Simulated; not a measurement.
# (HZn-mu-F)2 (Zn2H2F2): single points with varied inputs

Aim: run (HZn-mu-F)2 (Zn2H2F2) under a spread of inputs, and see what each costs and gives.

Method: the settings change from run to run; program: unnamed code, Gaussian basis.

**1. The relaxed structure**

The structure was relaxed beforehand with r2SCAN-D4/def2-SVP.

6 atoms, charge 0, spin multiplicity 1.

Atoms are counted from 1 here; the program's logs count them from 0.

Bond lengths: Zn1–H2 1.517 Å, Zn1–F3 1.926 Å, Zn1–F6 1.926 Å, F3–Zn4 1.926 Å, Zn4–H5 1.516 Å, Zn4–F6 1.926 Å. Angles: H2–Zn1–F3 139.7°, H2–Zn1–F6 139.6°, F3–Zn1–F6 80.6°, Zn1–F3–Zn4 99.4°, F3–Zn4–H5 139.7°, F3–Zn4–F6 80.6°, H5–Zn4–F6 139.7°, Zn1–F6–Zn4 99.3°.

**2. CAM-B3LYP/def2-SVPD**

Set apart from the defaults: density fitting with def2-universal-jkfit.

Input file in.yaml:

```yaml
crystal:
  periodic: [false, false, false]
  atoms:
    - {symbol: Zn, position_ang: [1.448280, 0.102752, 0.218775]}
    - {symbol: H, position_ang: [2.944080, 0.210906, 0.444135]}
    - {symbol: F, position_ang: [-0.105024, -0.700227, 1.025720]}
    - {symbol: Zn, position_ang: [-1.448557, -0.102048, -0.217800]}
    - {symbol: H, position_ang: [-2.944812, -0.205777, -0.441511]}
    - {symbol: F, position_ang: [0.106034, 0.694383, -1.029319]}
basis:
  gaussian: {orbitals: def2-SVPD, fitting: {mean_field: def2-universal-jkfit}}
hamiltonian: {xc: {name: CAM-B3LYP}}
scf: {omitted_lower_state_checks: [starts]}
output: {forces: true}
```

Run with:

```bash
$ dft run in.yaml --threads 2 --pin off --events-out ev --progress --plain --max-ram 4352MiB
```

Log (excerpt; [...] marks lines left out):

```text
Functional definition: CAM-B3LYP
  name "CAM-B3LYP"
  cite "Yanai, Tew & Handy, Chem. Phys. Lett. 393, 51 (2004) doi:10.1016/j.cplett.2004.06.011"
  cite "Iikura, Tsuneda, Yanai & Hirao, J. Chem. Phys. 115, 3540 (2001) doi:10.1063/1.1383587"
  cite "Becke, Phys. Rev. A 38, 3098 (1988) doi:10.1103/PhysRevA.38.3098"
  cite "Lee, Yang & Parr, Phys. Rev. B 37, 785 (1988) doi:10.1103/PhysRevB.37.785"
  cite "Vosko, Wilk & Nusair, Can. J. Phys. 58, 1200 (1980) doi:10.1139/p80-159"
[...]
  # Exact exchange under (alpha + beta erf(omega r))/r, Becke's under what is left of 1/r.
[...]
718 factors; integrals over basis functions are off by at most 3.2e-1 eV
718 factors; integrals over basis functions are off by at most 1.5e-5 eV
[...]
mean field -102296.45446157 eV, -3759.3253624356 hartree, gradient 2.1e-5 eV, S^2 0.000000; 0 other end points of the search recorded, 0 dependent functions left out
[...]
reference -102296.45459987 eV, -3759.3253675178 hartree; 40, 40 occupied and 90, 90 virtual orbitals, 718 factors
Total energy: -102296.45459987 eV, -3759.3253675178 hartree
Atom 0 at     1.448280     0.102752     0.218775 Å, force     0.249236     0.013071     0.032924 eV/Å
Atom 1 at     2.944080     0.210906     0.444135 Å, force     0.017076     0.002161     0.004158 eV/Å
Atom 2 at    -0.105024    -0.700227     1.025720 Å, force    -0.016144    -0.099630     0.154639 eV/Å
Atom 3 at    -1.448557    -0.102048    -0.217800 Å, force    -0.244227    -0.021178    -0.040901 eV/Å
Atom 4 at    -2.944812    -0.205777    -0.441511 Å, force    -0.018951    -0.000244    -0.002222 eV/Å
Atom 5 at     0.106034     0.694383    -1.029319 Å, force     0.013010     0.105820    -0.148598 eV/Å
Dipole moment:    -0.000468     0.001140     0.001329 e Å
Checks for a lower state left out: starts
```

Run time: 4.9 s. Hardware: 2 threads of Arm Neoverse V1, shared host.

Largest force 0.252 eV/Å, dipole 0.01 D.

**3. CAM-B3LYP/def2-mTZVP**

Set apart from the defaults: D3(BJ) with three-body dispersion.

in.yaml, as its differences from that of step 2:

```diff
@@ -10,4 +10,4 @@
 basis:
-  gaussian: {orbitals: def2-SVPD, fitting: {mean_field: def2-universal-jkfit}}
-hamiltonian: {xc: {name: CAM-B3LYP}}
+  gaussian: {orbitals: def2-mTZVP}
+hamiltonian: {xc: {name: CAM-B3LYP}, dispersion: d3bjatm}
 scf: {omitted_lower_state_checks: [starts]}
```

Same command.

Log (excerpt; [...] marks lines left out):

```text
Functional definition: CAM-B3LYP
  name "CAM-B3LYP"
  cite "Yanai, Tew & Handy, Chem. Phys. Lett. 393, 51 (2004) doi:10.1016/j.cplett.2004.06.011"
  cite "Iikura, Tsuneda, Yanai & Hirao, J. Chem. Phys. 115, 3540 (2001) doi:10.1063/1.1383587"
  cite "Becke, Phys. Rev. A 38, 3098 (1988) doi:10.1103/PhysRevA.38.3098"
  cite "Lee, Yang & Parr, Phys. Rev. B 37, 785 (1988) doi:10.1103/PhysRevB.37.785"
  cite "Vosko, Wilk & Nusair, Can. J. Phys. 58, 1200 (1980) doi:10.1139/p80-159"
[...]
  # Exact exchange under (alpha + beta erf(omega r))/r, Becke's under what is left of 1/r.
[...]
1093 factors; integrals over basis functions are off by at most 3.5e-4 eV
224 factors; integrals over basis functions are off by at most 8.3e-6 eV
[...]
mean field -102315.67799240 eV, -3760.0318141632 hartree, gradient 5.7e-5 eV, S^2 0.000000; 0 other end points of the search recorded, 0 dependent functions left out
[...]
reference -102315.67811907 eV, -3760.0318188183 hartree; 40, 40 occupied and 70, 70 virtual orbitals, 1093 factors
Total energy: -102315.76487193 eV, -3760.0350069271 hartree
Atom 0 at     1.448280     0.102752     0.218775 Å, force     0.243172     0.012843     0.032372 eV/Å
Atom 1 at     2.944080     0.210906     0.444135 Å, force     0.173177     0.013504     0.027767 eV/Å
Atom 2 at    -0.105024    -0.700227     1.025720 Å, force    -0.019476    -0.123539     0.188707 eV/Å
Atom 3 at    -1.448557    -0.102048    -0.217800 Å, force    -0.238215    -0.020436    -0.039849 eV/Å
Atom 4 at    -2.944812    -0.205777    -0.441511 Å, force    -0.175224    -0.011017    -0.025553 eV/Å
Atom 5 at     0.106034     0.694383    -1.029319 Å, force     0.016565     0.128645    -0.183444 eV/Å
Dipole moment:    -0.000507     0.001339     0.001472 e Å
Checks for a lower state left out: starts
```

It took 4.1 s on 2 threads of Arm Neoverse V1, shared host.

Largest force 0.246 eV/Å, dipole 0.01 D.

**4. wB97X-V/def2-TZVP**

Options: charge +1, multiplicity 2, restricted open-shell orbitals.

in.yaml, as its differences from that of step 3:

```diff
@@ -10,4 +10,6 @@
 basis:
-  gaussian: {orbitals: def2-mTZVP}
-hamiltonian: {xc: {name: CAM-B3LYP}, dispersion: d3bjatm}
+  gaussian: {orbitals: def2-TZVP}
+total_charge: 1
+magnetization: {spin_polarized: false, initial_magnetization: 1}
+hamiltonian: {xc: {name: wB97X-V}}
 scf: {omitted_lower_state_checks: [starts]}
```

Launched as before.

Log (excerpt; [...] marks lines left out):

```text
Functional definition: wB97X-V
  name "wB97X-V"
  cite "Mardirossian & Head-Gordon, Phys. Chem. Chem. Phys. 16, 9904 (2014) doi:10.1039/C3CP54374A"
  cite "Becke, J. Chem. Phys. 107, 8554 (1997) doi:10.1063/1.475007"
  cite "Vydrov & Van Voorhis, J. Chem. Phys. 133, 244103 (2010) doi:10.1063/1.3521275"
[...]
      + integral(e_c_pw_opposite_spin*poly(b97_u_opposite, cos0, cos1)) + vv10(b, c)
[...]
1394 factors; their error is unknown
251 factors; integrals over basis functions are off by at most 1.8e-5 eV
[...]
mean field -102288.35122377 eV, -3759.0275739390 hartree, gradient 2.2e-5 eV, S^2 0.750000; 0 other end points of the search recorded, 0 dependent functions left out
[...]
reference -102288.35122135 eV, -3759.0275738501 hartree; 40, 39 occupied and 130, 131 virtual orbitals, 1394 factors
Total energy: -102288.35122135 eV, -3759.0275738501 hartree
Atom 0 at     1.448280     0.102752     0.218775 Å, force    -1.049664    -0.081022    -0.162342 eV/Å
Atom 1 at     2.944080     0.210906     0.444135 Å, force     0.842108     0.061404     0.127276 eV/Å
Atom 2 at    -0.105024    -0.700227     1.025720 Å, force    -0.007595    -0.054620     0.091761 eV/Å
Atom 3 at    -1.448557    -0.102048    -0.217800 Å, force     1.046868     0.067948     0.152348 eV/Å
Atom 4 at    -2.944812    -0.205777    -0.441511 Å, force    -0.840836    -0.057749    -0.125642 eV/Å
Atom 5 at     0.106034     0.694383    -1.029319 Å, force     0.009119     0.064037    -0.083401 eV/Å
Dipole moment:     0.001874     0.003166     0.002620 e Å
Checks for a lower state left out: starts
```

Run time: 68 s. Hardware: 2 threads of Arm Neoverse V1, shared host; peak memory 1.2 GiB.

Largest force 1.065 eV/Å.

**5. wB97X/aug-cc-pVDZ**

Options: charge -1, multiplicity 2, atoms shaken by 0.08 Å, the search for lower states set to off.

Input file in.yaml:

```yaml
crystal:
  periodic: [false, false, false]
  atoms:
    - {symbol: Zn, position_ang: [1.415528, 0.011020, 0.142472]}
    - {symbol: H, position_ang: [2.918952, 0.174310, 0.430707]}
    - {symbol: F, position_ang: [-0.199975, -0.838660, 0.924301]}
    - {symbol: Zn, position_ang: [-1.403766, -0.114812, -0.220891]}
    - {symbol: H, position_ang: [-2.838958, -0.185151, -0.449775]}
    - {symbol: F, position_ang: [0.110253, 0.686055, -1.096278]}
basis:
  gaussian: {orbitals: aug-cc-pVDZ}
total_charge: -1
magnetization: {spin_polarized: true, initial_magnetization: 1}
hamiltonian: {xc: {name: wB97X}}
scf: {lower_state_search: off}
output: {forces: true}
```

Same command.

Log (excerpt; [...] marks lines left out):

```text
Functional definition: wB97X
  name "wB97X"
  cite "Chai & Head-Gordon, J. Chem. Phys. 128, 084106 (2008) doi:10.1063/1.2834918"
  cite "Becke, J. Chem. Phys. 107, 8554 (1997) doi:10.1063/1.475007"
[...]
  # The coefficients of nought are those of the uniform gas.
[...]
      + exact_x_lr(omega)
[...]
      + integral(e_c_pw_opposite_spin*poly(b97_u_opposite, 1, cos1, cos2, cos3, cos4))
[...]
1823 factors; integrals over basis functions are off by at most 1.2e-3 eV
358 factors; integrals over basis functions are off by at most 9.2e-5 eV
[...]
mean field -102312.33252560 eV, -3759.9088705259 hartree, gradient 1.6e-6 eV, S^2 0.750510; 0 other end points of the search recorded, 0 dependent functions left out
[...]
reference -102312.33252907 eV, -3759.9088706535 hartree; 41, 40 occupied and 141, 142 virtual orbitals, 1823 factors
Total energy: -102312.33252907 eV, -3759.9088706535 hartree
Atom 0 at     1.415528     0.011020     0.142472 Å, force     0.685137    -0.662172    -0.271390 eV/Å
Atom 1 at     2.918952     0.174310     0.430707 Å, force    -0.117033     0.220980     0.214906 eV/Å
Atom 2 at    -0.199975    -0.838660     0.924301 Å, force     1.175853    -0.260604     1.259086 eV/Å
Atom 3 at    -1.403766    -0.114812    -0.220891 Å, force    -0.447812    -0.044000    -1.002432 eV/Å
Atom 4 at    -2.838958    -0.185151    -0.449775 Å, force    -1.349199     0.191640    -0.137383 eV/Å
Atom 5 at     0.110253     0.686055    -1.096278 Å, force     0.053055     0.554155    -0.062787 eV/Å
Dipole moment:    -0.856589     1.914849     1.231198 e Å
Checks for a lower state left out: stability, starts, cluster_reference, orbital_swaps, neighbouring_geometries, increment
```

Run time: 2.3 min. Hardware: 2 threads of Arm Neoverse V1, shared host; peak memory 1.3 GiB.

Largest force 1.742 eV/Å, ⟨S²⟩ 0.751.

**6. wB97X/6-31G***

Options: atoms shaken by 0.08 Å.

Input file in.yaml:

```yaml
crystal:
  periodic: [false, false, false]
  atoms:
    - {symbol: Zn, position_ang: [1.341653, 0.073705, 0.111536]}
    - {symbol: H, position_ang: [3.040053, 0.098678, 0.334448]}
    - {symbol: F, position_ang: [-0.102175, -0.604028, 0.935924]}
    - {symbol: Zn, position_ang: [-1.402127, -0.212925, -0.259624]}
    - {symbol: H, position_ang: [-2.980216, -0.113867, -0.412993]}
    - {symbol: F, position_ang: [0.130164, 0.727320, -0.972116]}
basis:
  gaussian: {orbitals: "6-31G*"}
hamiltonian: {xc: {name: wB97X}}
output: {forces: true}
```

Launched as before.

Log (excerpt; [...] marks lines left out):

```text
Functional definition: wB97X
  name "wB97X"
  cite "Chai & Head-Gordon, J. Chem. Phys. 128, 084106 (2008) doi:10.1063/1.2834918"
  cite "Becke, J. Chem. Phys. 107, 8554 (1997) doi:10.1063/1.475007"
[...]
  # The coefficients of nought are those of the uniform gas.
[...]
      + exact_x_lr(omega)
[...]
      + integral(e_c_pw_opposite_spin*poly(b97_u_opposite, 1, cos1, cos2, cos3, cos4))
970 factors; integrals over basis functions are off by at most 6.5e-4 eV
167 factors; integrals over basis functions are off by at most 9.1e-5 eV
[...]
mean field -102291.27166118 eV, -3759.1348980340 hartree, gradient 1.9e-5 eV, S^2 0.000000; 0 other end points of the search recorded, 0 dependent functions left out
[...]
reference -102291.27161470 eV, -3759.1348963261 hartree; 40, 40 occupied and 66, 66 virtual orbitals, 970 factors
Total energy: -102291.27161470 eV, -3759.1348963261 hartree
Atom 0 at     1.341653     0.073705     0.111536 Å, force     5.136849     0.094960     0.962521 eV/Å
Atom 1 at     3.040053     0.098678     0.334448 Å, force    -1.827011    -0.088335    -0.232348 eV/Å
Atom 2 at    -0.102175    -0.604028     0.935924 Å, force    -0.687277    -1.415705     1.825898 eV/Å
Atom 3 at    -1.402127    -0.212925    -0.259624 Å, force    -1.877968     0.689663    -0.617800 eV/Å
Atom 4 at    -2.980216    -0.113867    -0.412993 Å, force     0.951292    -0.174062    -0.015931 eV/Å
Atom 5 at     0.130164     0.727320    -0.972116 Å, force    -1.695885     0.893478    -1.922340 eV/Å
Dipole moment:    -0.175075    -0.155626    -0.063741 e Å
```

Wall time 9 s (2 threads of Arm Neoverse V1, shared host).

Largest force 5.227 eV/Å, dipole 1.17 D.

[end of part 1 of 2]
